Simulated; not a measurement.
# ScCo3B2: one candidate structure

Where does ScCo3B2 go from the start given, structure reported for this formula (P6/mmm, No. 191)?

Method: DFT PBEsol, scalar-relativistic, plane waves, PAW.

1 further run of the same task is left out (it didn't finish).

## 1. The starting structure

It takes space group P6/mmm (No. 191, hexagonal). Conventional cell: a = 4.889 Å, b = 4.889 Å, c = 2.977 Å, α = 90.00°, β = 90.00°, γ = 120.00°. Around Sc (site symmetry 6/mmm) lie 6 B at 2.82 Å and 12 Co at 2.86 Å and 2 Sc at 2.98 Å. Around Co (site symmetry mmm) lie 4 B at 2.05 Å. B (site symmetry -6m2) has 6 Co at 2.05 Å and 3 Sc at 2.82 Å in its first shell of neighbours.

Coordinates:

```cif
data_structure
_symmetry_space_group_name_H-M 'P 1'
_symmetry_Int_Tables_number 1
_cell_length_a 4.8890
_cell_length_b 4.8890
_cell_length_c 2.9770
_cell_angle_alpha 90.000
_cell_angle_beta 90.000
_cell_angle_gamma 120.000
_cell_volume 61.62
loop_
_atom_site_label
_atom_site_type_symbol
_atom_site_fract_x
_atom_site_fract_y
_atom_site_fract_z
_atom_site_occupancy
Sc1 Sc 0.00000 0.00000 0.00000 1
Co1 Co 0.50000 0.00000 0.50000 1
Co2 Co 0.50000 0.50000 0.50000 1
Co3 Co 0.00000 0.50000 0.50000 1
B1 B 0.33333 0.66667 0.00000 1
B2 B 0.66667 0.33333 0.00000 1
```

## 2. A first look at the start

Input file input.yaml:

```yaml
crystal:
  lattice:
    - [4.8890007798, 0.0, 0.0]
    - [-2.4445003899, 4.2339988744, 0.0]
    - [0.0, 0.0, 2.977]
  atoms:
    - { symbol: Sc, position: [0.0, 0.0, 0.0] }
    - { symbol: Co, position: [0.5, 0.0, 0.5], spin: 3.0 }
    - { symbol: Co, position: [0.5, 0.5, 0.5], spin: 3.0 }
    - { symbol: Co, position: [0.0, 0.5, 0.5], spin: 3.0 }
    - { symbol: B, position: [0.3333333333, 0.6666666667, 0.0] }
    - { symbol: B, position: [0.6666666667, 0.3333333333, 0.0] }
basis:
  ecutwfc: 420
kpoints:
  mp_grid: { grid: [6, 6, 6] }
hamiltonian:
  xc: pbesol
scf:
  occupations: { method: gaussian, width: 0.1 }
  lower_state_search: "off"
output:
  forces: true
  stress: true
  eigenvalues: true
  populations: true
magnetization:
  spin_polarized: true
```

The run is started by

```console
$ dft run input.yaml --threads 1 --pin off --max-ram 2560MiB --backend cpu --events-out ev --progress --plain --runs-dir out
```

Standard output, shortened:

```text
Warning: RAYON_NUM_THREADS=1 ignored (pool sized by the plan → 1); use --threads N
[...]
Pseudopotentials: kind: paw
Pseudopotential: Sc, paw, valence charge 11, recommended cutoff 420 eV (normal), Sc.paw
Pseudopotential: Co, paw, valence charge 17, recommended cutoff 420 eV (normal), Co.paw
Pseudopotential: B, paw, valence charge 3, recommended cutoff 420 eV (normal), B.paw
Functional definition: PBEsol
[...]
Crystal: 6 atoms, lattice volume = 61.624 Å³
Basis set: ecut = 420 eV, 1191 PW (Γ), exchange–correlation on 72×72×40 points (8 copies of the dense FFT grid, shifted against one another)
Bands: 47, of which v1, the nominal top of the filled ones, is band 34 counted from 1 (33 counted from 0)
Symmetry: 24 space group operations
Space group: P6/mmm (ITA 191), of the structure as read, at distance tolerance 3.9e-5 Å
[...]
WARN: the starting moments were not kept: the SCF closed with an absolute magnetisation of 6.0e-6 μB, where they sum to 9 μB in size (3 sites). That is at most 0.1 of that sum. Measured as dr2_m measures the in/out step, that magnetisation stands 1.5e-11 eV from none, at or under the [...]
--- Forces (eV/Å), atoms counted from 1 ---
  atom   1  Sc     0.00000000     0.00000000     0.00000000
  atom   2  Co     0.00000000    -0.00000000     0.00000000
  atom   3  Co     0.00000000     0.00000000     0.00000000
  atom   4  Co     0.00000000     0.00000000     0.00000000
  atom   5  B     -0.00000000     0.00000000     0.00000000
  atom   6  B      0.00000000    -0.00000000     0.00000000
[...]
--- Stress (GPa, compression-positive) ---
       -7.543300       0.000000       0.000000
        0.000000      -7.543300       0.000000
        0.000000       0.000000      -8.524541
  P = ⅓ Tr σ = -7.8704 GPa (-78.704 kbar)
--- Band table (eV; the first three rows and the last of 56) ---
[...]
--- Löwdin populations: 6 sites ---
  site symbol       q [e]    m [muB]
     0     Sc     10.4285     0.0000
     1     Co     16.4768    -0.0000
     2     Co     16.4768    -0.0000
     3     Co     16.4768    -0.0000
     4      B      3.8385     0.0000
     5      B      3.8385     0.0000
  spilling = 0.006826 (of n_electrons = 68.000000)
```

Run time: 21 s. Hardware: 1 thread of Arm Neoverse V1, shared host; peak memory 0.42 GiB.

Per atom:

```
atom  Löwdin electrons
 Sc1             10.43
 Co2             16.48
 Co3             16.48
 Co4             16.48
  B5              3.84
  B6              3.84
```

The Löwdin counts miss 0.46 of the 68 electrons, which the atomic orbitals do not span, so they are no charges.

The probe gives pressure -7.9 GPa, largest force 0.00 eV/Å, gap on this mesh none (metal). With stress or forces this large, a rough relaxation on a coarse mesh goes ahead of the careful one.

## 3. Coarse relaxation

Input file input.yaml:

```yaml
crystal:
  lattice:
    - [4.8890007798, 0.0, 0.0]
    - [-2.4445003899, 4.2339988744, 0.0]
    - [0.0, 0.0, 2.977]
  atoms:
    - { symbol: Sc, position: [0.0, 0.0, 0.0] }
    - { symbol: Co, position: [0.5, 0.0, 0.5] }
    - { symbol: Co, position: [0.5, 0.5, 0.5] }
    - { symbol: Co, position: [0.0, 0.5, 0.5] }
    - { symbol: B, position: [0.3333333333, 0.6666666667, 0.0] }
    - { symbol: B, position: [0.6666666667, 0.3333333333, 0.0] }
basis:
  ecutwfc: 420
kpoints:
  mp_grid: { grid: [6, 6, 6] }
hamiltonian:
  xc: pbesol
scf:
  occupations: { method: gaussian, width: 0.1 }
  lower_state_search: "off"
output:
  forces: true
  stress: true
  eigenvalues: true
relax:
  adjacent_minimum: "off"
  f_tol: 0.04
  max_steps: 70
  cell: { stress_tol: 0.4 }
```

The run is started by

```console
$ dft run input.yaml --threads 1 --pin off --max-ram 2560MiB --backend cpu --events-out ev --progress --plain --runs-dir out
```

Standard output:

```text
Warning: RAYON_NUM_THREADS=1 ignored (pool sized by the plan → 1); use --threads N
Engine: dft, aarch64-unknown-linux-gnu
[... 5 set-up lines as earlier in the session ...]
  exchange = pbesol_x
  correlation = pbesol_c
Crystal: 6 atoms, lattice volume = 61.624 Å³
Basis set: ecut = 420 eV, 1191 PW (Γ), exchange–correlation on 72×72×40 points (8 copies of the dense FFT grid, shifted against one another)
Bands: 41, of which v1, the nominal top of the filled ones, is band 34 counted from 1 (33 counted from 0)
[... 2 set-up lines as earlier in the session ...]
k-points: 28 of 216
Non-local potential: Sc, projectors of the file, l = 0: 3, l = 1: 2, l = 2: 3, l = 3: 1
Non-local potential: Co, projectors of the file, l = 0: 3, l = 1: 2, l = 2: 3, l = 3: 1
Non-local potential: B, projectors of the file, l = 0: 2, l = 1: 2, l = 2: 1
PAW form: soft (Blöchl's): semilocal exchange-correlation on the pseudo side does not see the compensation charge
PAW frozen core: Sc, regenerated for the run's functional, and the local potential with it (the file was generated under x = pbe(κ = 0.804, μ = 0.2195149727645171), c = pbe(β = 0.06672455060314922))
PAW frozen core: Co, regenerated for the run's functional, and the local potential with it (the file was generated under x = pbe(κ = 0.804, μ = 0.2195149727645171), c = pbe(β = 0.06672455060314922))
PAW frozen core: B, regenerated for the run's functional, and the local potential with it (the file was generated under x = pbe(κ = 0.804, μ = 0.2195149727645171), c = pbe(β = 0.06672455060314922))
PAW one-centre angular grid: Sc, 590 points (default); XC on 64 Gauss nodes
PAW one-centre angular grid: Co, 590 points (default); XC on 64 Gauss nodes
PAW one-centre angular grid: B, 110 points (default); XC on 64 Gauss nodes
Initial density: superposition of atomic densities (neutral atoms: chi_scale 0, normalization atom), corrected by the library's trained network
Initial wavefunctions: pseudopotential atomic-orbital guess
Functional: x = pbesol(κ = 0.804, μ = 0.12345679012345678), c = pbesol(β = 0.046)
SCF iter   1: F=—  HF=-17699.347961 eV  |F-HF|=—  |Δ(HF+E_count)|=         —  Δρ=1.64e-2  dr2=8.17e-2  ethr=1.77e-3  ⟨swp⟩=5.2  Hψ=3892  notcnv=0
preconditioner: auto → Kerker (q_TF=auto, 2.773 Å⁻¹)  [metal: Δε(μ)=0.084 eV  Ē_g=8.696 eV  σ=0.100 eV  W_gap=0.45  n_scr=26 (ndim 8)  ℏωp=30.7 eV  f_vac=0.000  D(μ)=2.09/eV (n_scr^D=8)]
SCF iter   2: F=—  HF=-17699.333259 eV  |F-HF|=—  |Δ(HF+E_count)|=   1.47e-2  Δρ=3.96e-3  dr2=4.42e-3  ethr=1.20e-4  ⟨swp⟩=2.5  Hψ=1874  notcnv=0  defer=51
SCF iter   3: F=—  HF=-17699.331994 eV  |F-HF|=—  |Δ(HF+E_count)|=   1.27e-3  Δρ=1.34e-3  dr2=6.88e-4  ethr=6.50e-6  ⟨swp⟩=2.3  Hψ=1931  notcnv=0  defer=51
SCF iter   4: F=—  HF=-17699.331747 eV  |F-HF|=—  |Δ(HF+E_count)|=   2.46e-4  Δρ=2.41e-4  dr2=3.22e-5  ethr=1.01e-6  ⟨swp⟩=2.0  Hψ=1504  notcnv=0  defer=51
SCF iter   5: F=—  HF=-17699.331643 eV  |F-HF|=—  |Δ(HF+E_count)|=   1.04e-4  Δρ=9.05e-5  dr2=3.03e-6  ethr=4.74e-8  ⟨swp⟩=2.0  Hψ=1507  notcnv=0  defer=51
SCF iter   6: F=—  HF=-17699.331643 eV  |F-HF|=—  |Δ(HF+E_count)|=   8.48e-7  Δρ=2.46e-5  dr2=3.90e-7  ethr=4.46e-9  ⟨swp⟩=2.0  Hψ=1558  notcnv=0  defer=51
SCF iter   7: F=—  HF=-17699.331643 eV  |F-HF|=—  |Δ(HF+E_count)|=   4.63e-9  Δρ=2.27e-5  dr2=2.79e-7  ethr=1.47e-10  ⟨swp⟩=7.8  Hψ=4603  notcnv=0
SCF iter   8: F=-17699.331643 eV  HF=-17699.331643 eV  |F-HF|=2.66e-9  |Δ(HF+E_count)|=   3.22e-8  Δρ=3.38e-6  dr2=4.40e-9  ethr=1.47e-10  ⟨swp⟩=3.0  Hψ=4043  notcnv=0
SCF 1 converged in 8 iterations: F = -17699.331643 eV  dr2 = 4.40e-9
relax step   1: F+E_penalty+E_count = -17699.33164258 eV  Δ(F+E_penalty+E_count) = +0.000e0 eV  max|allowed force component| = 1.835e-16 eV/Å  Δτ_max = 0.0000 Å  P = -7.870 GPa  Ω = 61.624 Å³  (8 SCF iters, dr2 threshold 1.00e-7 eV, accepted)
Crystal: 6 atoms, lattice volume = 60.299 Å³
Basis set: ecut = 420 eV, 1179 PW (Γ), exchange–correlation on 72×72×40 points (8 copies of the dense FFT grid, shifted against one another)
Initial density: handed on by an earlier stage of this run
Initial wavefunctions: those handed on with the density
iter 1 solved again at ethr=5.48e-5 eV; its pass at ethr=3.10e-3 eV (dr2=3.73e-2 eV) is discarded
SCF iter   1: F=—  HF=-17699.382656 eV  |F-HF|=—  |Δ(HF+E_count)|=         —  Δρ=9.17e-3  dr2=3.94e-2  ethr=5.48e-5  ⟨swp⟩=1.0  Hψ=4909  notcnv=0
preconditioner: auto → Resta (q_TF=auto, 2.784 Å⁻¹)  ε∞=13.4  [insulator: Δε(μ)=0.098 eV  Ē_g=8.788 eV  σ=0.100 eV  W_gap=0.51  n_scr=26 (ndim 8)  ℏωp=31.0 eV  f_vac=0.000  D(μ)=2.05/eV (n_scr^D=8)  ε∞_Penn≈13.4]
SCF iter   2: F=—  HF=-17699.378701 eV  |F-HF|=—  |Δ(HF+E_count)|=   3.96e-3  Δρ=2.22e-3  dr2=3.08e-3  ethr=5.48e-5  ⟨swp⟩=2.0  Hψ=1230  notcnv=0
preconditioner: auto → Kerker (q_TF=auto, 2.784 Å⁻¹)  [metal: Δε(μ)=0.090 eV  Ē_g=8.786 eV  σ=0.100 eV  W_gap=0.48  n_scr=26 (ndim 8)  ℏωp=31.0 eV  f_vac=0.000  D(μ)=1.97/eV (n_scr^D=8)]
SCF iter   3: F=—  HF=-17699.378225 eV  |F-HF|=—  |Δ(HF+E_count)|=   4.76e-4  Δρ=6.35e-4  dr2=2.64e-4  ethr=4.54e-6  ⟨swp⟩=2.2  Hψ=1386  notcnv=0
SCF iter   4: F=—  HF=-17699.378125 eV  |F-HF|=—  |Δ(HF+E_count)|=   1.00e-4  Δρ=3.33e-4  dr2=5.03e-5  ethr=3.88e-7  ⟨swp⟩=2.0  Hψ=1659  notcnv=0
SCF iter   5: F=—  HF=-17699.378118 eV  |F-HF|=—  |Δ(HF+E_count)|=   7.16e-6  Δρ=4.78e-5  dr2=1.79e-6  ethr=7.40e-8  ⟨swp⟩=1.6  Hψ=1251  notcnv=0
SCF iter   6: F=-17699.378117 eV  HF=-17699.378117 eV  |F-HF|=2.18e-7  |Δ(HF+E_count)|=   3.85e-7  Δρ=2.04e-5  dr2=2.62e-7  ethr=8.82e-10  ⟨swp⟩=5.1  Hψ=4741  notcnv=0
SCF 2 converged in 6 iterations: F = -17699.378117 eV  dr2 = 2.62e-7
relax step   2: F+E_penalty+E_count = -17699.37811694 eV  Δ(F+E_penalty+E_count) = -4.647e-2 eV  max|allowed force component| = 4.626e-17 eV/Å  Δτ_max = 0.0000 Å  P = -3.092 GPa  Ω = 60.299 Å³  energy of the carried Pulay correction = +1.435e-3 eV  (6 SCF iters, dr2 threshold 6.00e-7 eV, accepted)
Crystal: 6 atoms, lattice volume = 59.487 Å³
Basis set: ecut = 420 eV, 1137 PW (Γ), exchange–correlation on 72×72×40 points (8 copies of the dense FFT grid, shifted against one another)
iter 1 solved again at ethr=2.59e-5 eV; its pass at ethr=3.10e-3 eV (dr2=1.76e-2 eV) is discarded
SCF iter   1: F=—  HF=-17699.389487 eV  |F-HF|=—  |Δ(HF+E_count)|=         —  Δρ=6.02e-3  dr2=1.71e-2  ethr=2.59e-5  ⟨swp⟩=1.1  Hψ=4806  notcnv=0
preconditioner: auto → Resta (q_TF=auto, 2.790 Å⁻¹)  ε∞=13.4  [insulator: Δε(μ)=0.104 eV  Ē_g=8.849 eV  σ=0.100 eV  W_gap=0.54  n_scr=26 (ndim 8)  ℏωp=31.2 eV  f_vac=0.000  D(μ)=1.83/eV (n_scr^D=8)  ε∞_Penn≈13.4]
SCF iter   2: F=—  HF=-17699.387777 eV  |F-HF|=—  |Δ(HF+E_count)|=   1.71e-3  Δρ=1.50e-3  dr2=1.47e-3  ethr=2.51e-5  ⟨swp⟩=2.0  Hψ=1222  notcnv=0
preconditioner: auto → Kerker (q_TF=auto, 2.790 Å⁻¹)  [metal: Δε(μ)=0.094 eV  Ē_g=8.848 eV  σ=0.100 eV  W_gap=0.49  n_scr=26 (ndim 8)  ℏωp=31.2 eV  f_vac=0.000  D(μ)=1.77/eV (n_scr^D=8)]
SCF iter   3: F=—  HF=-17699.387535 eV  |F-HF|=—  |Δ(HF+E_count)|=   2.42e-4  Δρ=3.96e-4  dr2=1.10e-4  ethr=2.17e-6  ⟨swp⟩=2.1  Hψ=1383  notcnv=0
SCF iter   4: F=—  HF=-17699.387436 eV  |F-HF|=—  |Δ(HF+E_count)|=   9.85e-5  Δρ=2.34e-4  dr2=2.41e-5  ethr=1.61e-7  ⟨swp⟩=2.0  Hψ=1658  notcnv=0
SCF iter   5: F=—  HF=-17699.387433 eV  |F-HF|=—  |Δ(HF+E_count)|=   3.24e-6  Δρ=2.87e-5  dr2=7.68e-7  ethr=3.54e-8  ⟨swp⟩=1.6  Hψ=1241  notcnv=0
SCF iter   6: F=-17699.387433 eV  HF=-17699.387433 eV  |F-HF|=8.70e-8  |Δ(HF+E_count)|=   1.54e-7  Δρ=1.18e-5  dr2=1.06e-7  ethr=8.82e-10  ⟨swp⟩=4.7  Hψ=4151  notcnv=0
SCF 3 converged in 6 iterations: F = -17699.387433 eV  dr2 = 1.06e-7
relax step   3: F+E_penalty+E_count = -17699.38743256 eV  Δ(F+E_penalty+E_count) = -9.316e-3 eV  max|allowed force component| = 5.243e-17 eV/Å  Δτ_max = 0.0000 Å  P = +0.130 GPa  Ω = 59.487 Å³  energy of the carried Pulay correction = +2.316e-3 eV  (6 SCF iters, dr2 threshold 6.00e-7 eV, accepted)
Initial wavefunctions: pseudopotential atomic-orbital guess (no wavefunctions were taken with the density)
iter 1 solved again at ethr=2.28e-7 eV; its pass at ethr=3.10e-3 eV (dr2=1.55e-4 eV) is discarded
SCF iter   1: F=—  HF=-17699.385591 eV  |F-HF|=—  |Δ(HF+E_count)|=         —  Δρ=1.72e-4  dr2=3.07e-6  ethr=2.28e-7  ⟨swp⟩=3.1  Hψ=6607  notcnv=0
preconditioner: auto → Kerker (q_TF=auto, 2.790 Å⁻¹)  [metal: Δε(μ)=0.090 eV  Ē_g=8.849 eV  σ=0.100 eV  W_gap=0.47  n_scr=26 (ndim 8)  ℏωp=31.2 eV  f_vac=0.000  D(μ)=1.74/eV (n_scr^D=8)]
SCF iter   2: F=—  HF=-17699.385512 eV  |F-HF|=—  |Δ(HF+E_count)|=   7.93e-5  Δρ=1.17e-4  dr2=2.69e-6  ethr=4.51e-9  ⟨swp⟩=2.1  Hψ=1893  notcnv=0
SCF iter   3: F=—  HF=-17699.385511 eV  |F-HF|=—  |Δ(HF+E_count)|=   6.44e-7  Δρ=3.47e-5  dr2=3.08e-7  ethr=3.96e-9  ⟨swp⟩=2.1  Hψ=1609  notcnv=0
SCF iter   4: F=—  HF=-17699.385511 eV  |F-HF|=—  |Δ(HF+E_count)|=   9.08e-9  Δρ=3.03e-6  dr2=3.69e-9  ethr=4.54e-10  ⟨swp⟩=2.0  Hψ=1574  notcnv=0
iter 5 did not close the SCF: its close was put off for the readings that it lacked (scf_convergence_deferred on its scf_iter line)
SCF iter   5: F=-17699.385511 eV  HF=-17699.385511 eV  |F-HF|=1.50e-9  |Δ(HF+E_count)|=   1.06e-8  Δρ=2.07e-6  dr2=2.21e-9  ethr=5.43e-12  ⟨swp⟩=2.0  Hψ=2112  notcnv=0
SCF iter   6: F=-17699.385511 eV  HF=-17699.385511 eV  |F-HF|=1.09e-11  |Δ(HF+E_count)|=  2.07e-10  Δρ=2.18e-7  dr2=2.22e-11  ethr=3.25e-12  ⟨swp⟩=2.5  Hψ=3649  notcnv=0
SCF 4 converged in 6 iterations: F = -17699.385511 eV  dr2 = 2.22e-11
relax step   4: F+E_penalty+E_count = -17699.38551143 eV  Δ(F+E_penalty+E_count) = +1.921e-3 eV  max|allowed force component| = 1.110e-16 eV/Å  Δτ_max = 0.0000 Å  P = +0.084 GPa  Ω = 59.487 Å³  stress off target by 3.16e-1 GPa  SCF on the basis re-selected at this cell (its energy is not comparable with the rows above)  (6 SCF iters)
basis re-selected at this cell: Δ(F+E_penalty+E_count) = +1.921e-3 eV, ΔP = -0.046 GPa vs the last step (what re-selecting the basis moved, of the pressure what is left beyond the Pulay correction that the steps carried, after the strain that the cell walked since its last selection, with what the two solves' SCF thresholds leave and, on support functions, any second-order correction that the steps lacked; it is no measure of the basis error at this ecutwfc). This SCF's stress stands 3.16e-1 GPa from its target on what of the cell is left free (relax.cell.stress_tol is 4.00e-1 GPa) and its largest allowed force component is 1.11e-16 eV/Å (relax.f_tol is 4.00e-2 eV/Å): within both
SCF converged after 6 iterations
Free energy (F): -17699.385511 eV
Harris-Foulkes:  -17699.385511 eV  (|F-HF|=1.09e-11)
Internal energy: -17699.376793 eV  (E = F + TS)
E sigma→0 (E₀):  -17699.381152 eV
Entropy (-TS):   -0.008719 eV (-1.453 meV/atom)
Fermi energy:    16.466742 eV
--- Per-component energies (eV) ---
  E_band       = -862.000686
  E_kinetic    = 1736.648950
  E_local      = -10634.565882  (includes V_loc(G=0)·N_el)
  E_nonlocal   = 1467.427418
  E_hartree    = 4489.631123
  E_xc         = -648.334745
  E_vxc        = -828.706509  (∫ρ·V_xc dr)
  E_paw        = -5529.363453  (= ΣΔE_a)
  E_vpaw       = -1582.067061  (= ΣTr[D̂ρ^β])
  E_aug_tail   = 0.000222  (compensation charges beyond the density's cutoff)
  E_ewald      = -8581.544132
  E_core_change = 0.723705  (= ΣΔE_core)
  E_smearing   = -0.008719  (= −TS)
  E_closure    = -0.000000  (closes the sum)
  Σ components = -17699.385511   (vs F -17699.385511, Δ=0.00e0)
--- Forces (eV/Å), atoms counted from 1 ---
  atom   1  Sc     0.00000000     0.00000000     0.00000000
  atom   2  Co     0.00000000     0.00000000     0.00000000
  atom   3  Co    -0.00000000     0.00000000     0.00000000
  atom   4  Co     0.00000000     0.00000000     0.00000000
  atom   5  B     -0.00000000     0.00000000     0.00000000
  atom   6  B     -0.00000000    -0.00000000     0.00000000
  max |Σ_I F_I| component: 7.40e-17 eV/Å
--- Stress (GPa, compression-positive) ---
        0.283779      -0.000000       0.000000
       -0.000000       0.283779       0.000000
        0.000000       0.000000      -0.315614
  P = ⅓ Tr σ = 0.0840 GPa (0.840 kbar)
--- Band table (eV; the first three rows and the last of 28) ---
  k-point 0: bands = ["-78.0571", "-78.0146", "-78.0146", "-41.8740", "-41.6027", "-41.6027", "-41.5040", "-41.4635", "-41.4635", "-41.2499", "-41.2499", "-41.1517", "-32.2082", "-10.9361", "-10.9361", "-10.7239", "5.1932", "10.6501", "10.6501", "10.6670", "11.8556", "12.2605", "12.7792", "13.7774", "13.7774", "14.6560", "14.6560", "15.3743", "15.3743", "15.7943", "15.7943", "15.9269", "15.9269", "16.2128", "17.1867", "17.7405", "17.8923", "18.3127", "18.3127", "20.6095", "20.6095"]
  k-point 1: bands = ["-78.0566", "-78.0142", "-78.0142", "-41.8733", "-41.6019", "-41.6019", "-41.5124", "-41.4713", "-41.4713", "-41.2492", "-41.2492", "-41.1512", "-32.1904", "-10.9197", "-10.9197", "-10.8705", "5.6490", "10.0989", "11.1292", "11.1292", "12.0681", "12.5665", "12.8619", "13.7011", "13.7011", "13.8718", "13.8718", "15.7149", "15.7149", "15.8508", "15.8508", "16.1063", "16.2656", "16.2656", "16.9531", "17.1897", "18.0664", "18.0664", "18.6130", "20.4139", "20.4139"]
  k-point 2: bands = ["-78.0555", "-78.0132", "-78.0132", "-41.8717", "-41.6003", "-41.6003", "-41.5293", "-41.4870", "-41.4870", "-41.2478", "-41.2478", "-41.1502", "-32.1546", "-11.1550", "-10.8865", "-10.8865", "6.9330", "9.4779", "10.8017", "12.4073", "12.4073", "12.8426", "12.8426", "13.3072", "13.5211", "14.0485", "14.0485", "15.5092", "15.5092", "15.9022", "15.9699", "15.9699", "16.0465", "16.3173", "16.3173", "17.1956", "17.2111", "17.2111", "20.1841", "21.3312", "21.3312"]
  k-point 27: bands = ["-78.0339", "-78.0339", "-78.0127", "-41.7292", "-41.7292", "-41.5795", "-41.5162", "-41.5162", "-41.4948", "-41.2678", "-41.2054", "-41.2054", "-32.1369", "-11.2868", "-10.8709", "-10.8709", "9.1268", "9.1268", "10.7732", "10.7732", "11.6951", "13.1276", "13.1276", "13.7329", "13.7329", "13.9898", "14.0996", "15.2005", "15.5667", "15.5667", "15.6348", "15.6348", "16.0035", "16.0035", "16.2120", "16.7938", "17.5853", "19.5983", "19.5983", "19.7966", "19.7966"]
--- Relaxed structure (3 steps of the walk, 3 accepted, 1 SCFs on fresh bases) ---
  F+E_penalty+E_count = -17699.38551143 eV   max|allowed force component| = 1.110e-16 eV/Å   (the final SCF, on the basis selected at the relaxed cell)
  cell:  # Å, volume = 59.4866 Å³
    - [4.833551803384965, 0.0, 0.0]
    - [-2.4167759016924824, 4.185978652239466, 0.0]
    - [0.0, 0.0, 2.9400573172326756]
  atoms:
    - { symbol: Sc, position: [9.179315376343107e-35, -1.3425058454766572e-36, 0.0] }
    - { symbol: Co, position: [0.5, 6.238703634862127e-36, 0.5] }
    - { symbol: Co, position: [0.5, 0.5, 0.5] }
    - { symbol: Co, position: [0.0, 0.5, 0.5] }
    - { symbol: B, position: [0.3333333333333333, 0.6666666666666667, 0.0] }
    - { symbol: B, position: [0.6666666666666667, 0.3333333333333333, 0.0] }
```

It took 22 s on 1 thread of Arm Neoverse V1, shared host; peak memory 0.39 GiB.

Step by step:

| step | E - E(step 1) (eV/cell) | largest force component (eV/Å) | pressure (GPa) | volume (Å³) |
| --- | --- | --- | --- | --- |
| 1 | 0.0000 | 0.0000 | -7.87 | 61.62 |
| 2 | -0.0465 | 0.0000 | -3.09 | 60.30 |
| 3 | -0.0558 | 0.0000 | 0.13 | 59.49 |
| 4 | -0.0539 | 0.0000 | 0.08 | 59.49 |

Step 1 is the start. Step 4 repeats the geometry before it on a plane-wave basis chosen anew for that cell, so its energy need not be comparable with the rows above.

|  | before | after | change |
| --- | --- | --- | --- |
| a (Å) | 4.889 | 4.834 | -1.1 % |
| b (Å) | 4.889 | 4.834 | -1.1 % |
| c (Å) | 2.977 | 2.940 | -1.2 % |
| volume (Å³/atom) | 10.27 | 9.91 | -3.5 % |
| shortest distance (Å) | 2.051 | 2.027 | -1.2 % |
| space group (0.01 Å) | P6/mmm | P6/mmm | same |

Forces and stress were held to the start's 24 operations: a distortion of lower symmetry was not tested.

(Continued in part 2 of 2.)
